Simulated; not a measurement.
# Mg2Ni3Se5: one candidate of a structure search

Where does this trial cell of Mg2Ni3Se5 go when cell and atoms are let free?

Computed with an electronic-structure code (DFT PBE, scalar-relativistic, plane waves, PAW, unless a step's input says otherwise).

2 further runs of the same task are left out: 1 that didn't finish, 1 set aside as unsound or not needed.

## (1) The system as given

The structure is tetragonal, space group I4/mmm (No. 139). The conventional cell has a = 3.873 Å, b = 3.873 Å, c = 27.387 Å, α = 90.00°, β = 90.00°, γ = 90.00°. Mg (site symmetry 4mm) has 6 Se at 2.74 Å as nearest neighbours. Ni (site symmetry 4mm) has 6 Se at 2.74 Å as nearest neighbours. Ni (site symmetry 4/mmm) has 6 Se at 2.74 Å as nearest neighbours. Se (site symmetry 4mm) is surrounded by 1 Ni at 2.74 Å and 5 Mg at 2.74 Å. Se (site symmetry 4mm) has 1 Mg at 2.74 Å and 5 Ni at 2.74 Å as nearest neighbours. Around Se (site symmetry 4/mmm) lie 6 Ni at 2.74 Å.

Coordinates:

```cif
data_structure
_symmetry_space_group_name_H-M 'I4/mmm'
_symmetry_Int_Tables_number 139
_cell_length_a 3.8731
_cell_length_b 3.8731
_cell_length_c 27.3873
_cell_angle_alpha 90.000
_cell_angle_beta 90.000
_cell_angle_gamma 90.000
_cell_volume 410.84
loop_
_atom_site_label
_atom_site_type_symbol
_atom_site_symmetry_multiplicity
_atom_site_Wyckoff_symbol
_atom_site_fract_x
_atom_site_fract_y
_atom_site_fract_z
_atom_site_occupancy
Mg1 Mg 4 e 0.00000 0.00000 0.20000 1
Ni1 Ni 4 e 0.50000 0.50000 0.10000 1
Ni2 Ni 2 a 0.00000 0.00000 0.00000 1
Se1 Se 4 e 0.50000 0.50000 0.20000 1
Se2 Se 4 e 0.50000 0.50000 0.40000 1
Se3 Se 2 b 0.50000 0.50000 0.00000 1
```

The start is an ordering of an alloy on its end members' structure types: elements ordered on the sites of the MgSe type, Ni/Mg on Mg (I4/mmm, No. 139).

## (2) A first look at the guess

File input.yaml:

```yaml
crystal:
  lattice:
    - [-1.93657148, 1.93657148, 13.69362823]
    - [1.93657148, -1.93657148, 13.69362823]
    - [1.93657148, 1.93657148, -13.69362823]
  atoms:
    - { symbol: Mg, position: [0.2, 0.2, 0.0] }
    - { symbol: Mg, position: [0.8, 0.8, 0.0] }
    - { symbol: Ni, position: [0.6, 0.6, 0.0], spin: 2.0 }
    - { symbol: Ni, position: [0.4, 0.4, 0.0], spin: 2.0 }
    - { symbol: Ni, position: [0.0, 0.0, 0.0], spin: 2.0 }
    - { symbol: Se, position: [0.7, 0.7, 0.0] }
    - { symbol: Se, position: [0.3, 0.3, 0.0] }
    - { symbol: Se, position: [0.9, 0.9, 0.0] }
    - { symbol: Se, position: [0.5, 0.5, 0.0] }
    - { symbol: Se, position: [0.1, 0.1, 0.0] }
basis:
  ecutwfc: 420
kpoints:
  mp_grid: { grid: [6, 6, 6] }
hamiltonian:
  xc: pbe
scf:
  occupations: { method: gaussian, width: 0.1 }
  lower_state_search: "off"
output:
  forces: true
  stress: true
  eigenvalues: true
  populations: true
magnetization:
  spin_polarized: true
```

Command:

```bash
$ dft run input.yaml --threads 4 --pin off --max-ram 8192MiB --backend cpu --events-out ev --progress --plain --runs-dir out
```

The log of the run, shortened:

```text
Warning: RAYON_NUM_THREADS=4 ignored (pool sized by the plan → 4); use --threads N
[...]
Pseudopotentials: kind: paw
Pseudopotential: Mg, paw, valence charge 10, recommended cutoff 420 eV (normal), Mg.paw
Pseudopotential: Ni, paw, valence charge 18, recommended cutoff 420 eV (normal), Ni.paw
Pseudopotential: Se, paw, valence charge 16, recommended cutoff 420 eV (normal), Se.paw
Functional definition: PBE
[...]
Crystal: 10 atoms, lattice volume = 205.421 Å³
Basis set: ecut = 420 eV, 4049 PW (Γ), FFT grids on a1+a3, a2+a3, a3, exchange–correlation on 54×54×192 points (8 copies of the dense FFT grid, shifted against one another)
Bands: 96, of which v1, the nominal top of the filled ones, is band 77 counted from 1 (76 counted from 0)
[...]
  atom   7  Se    -0.00000000     0.00000000     0.66105139
  atom   8  Se    -0.00000000    -0.00000000     0.81338652
[...]
--- Stress (GPa, compression-positive) ---
       -8.604048       0.000000       0.000000
        0.000000      -8.604048       0.000000
       -0.000000       0.000000      -8.467226
  P = ⅓ Tr σ = -8.5584 GPa (-85.584 kbar)
--- Band table (eV; the first three rows and the last of 60) ---
[...]
--- Löwdin populations: 10 sites ---
  site symbol       q [e]    m [muB]
     0     Mg      8.5818     0.0061
     1     Mg      8.5818     0.0061
     2     Ni     17.4051     0.3499
     3     Ni     17.4051     0.3499
     4     Ni     17.3458     0.7844
     5     Se     17.1389     0.0295
     6     Se     17.1389     0.0295
     7     Se     16.6138     0.0921
     8     Se     16.4514     0.0614
     9     Se     16.6138     0.0921
  spilling = 0.004699 (of n_electrons = 154.000000)
```

Run time: 2.4 min. Hardware: 4 threads of Intel Xeon at 2.50GHz (Skylake/Cascade Lake), shared host; peak memory 1.3 GiB.

Per atom:

```csv
atom,moment in the atom's sphere (μB),Löwdin electrons
Mg1,0.01,8.58
Mg2,0.01,8.58
Ni3,0.35,17.41
Ni4,0.35,17.41
Ni5,0.80,17.35
Se6,0.02,17.14
Se7,0.02,17.14
Se8,0.06,16.61
Se9,0.04,16.45
Se10,0.06,16.61
```

The Löwdin counts miss 0.72 of the 154 electrons, which the atomic orbitals do not span, so they are no charges.

From the probe: pressure -8.6 GPa, largest force 0.81 eV/Å, gap on this mesh none (metal). A guess like this is first relaxed loosely on the coarse mesh.

(Continued in part 2 of 3.)
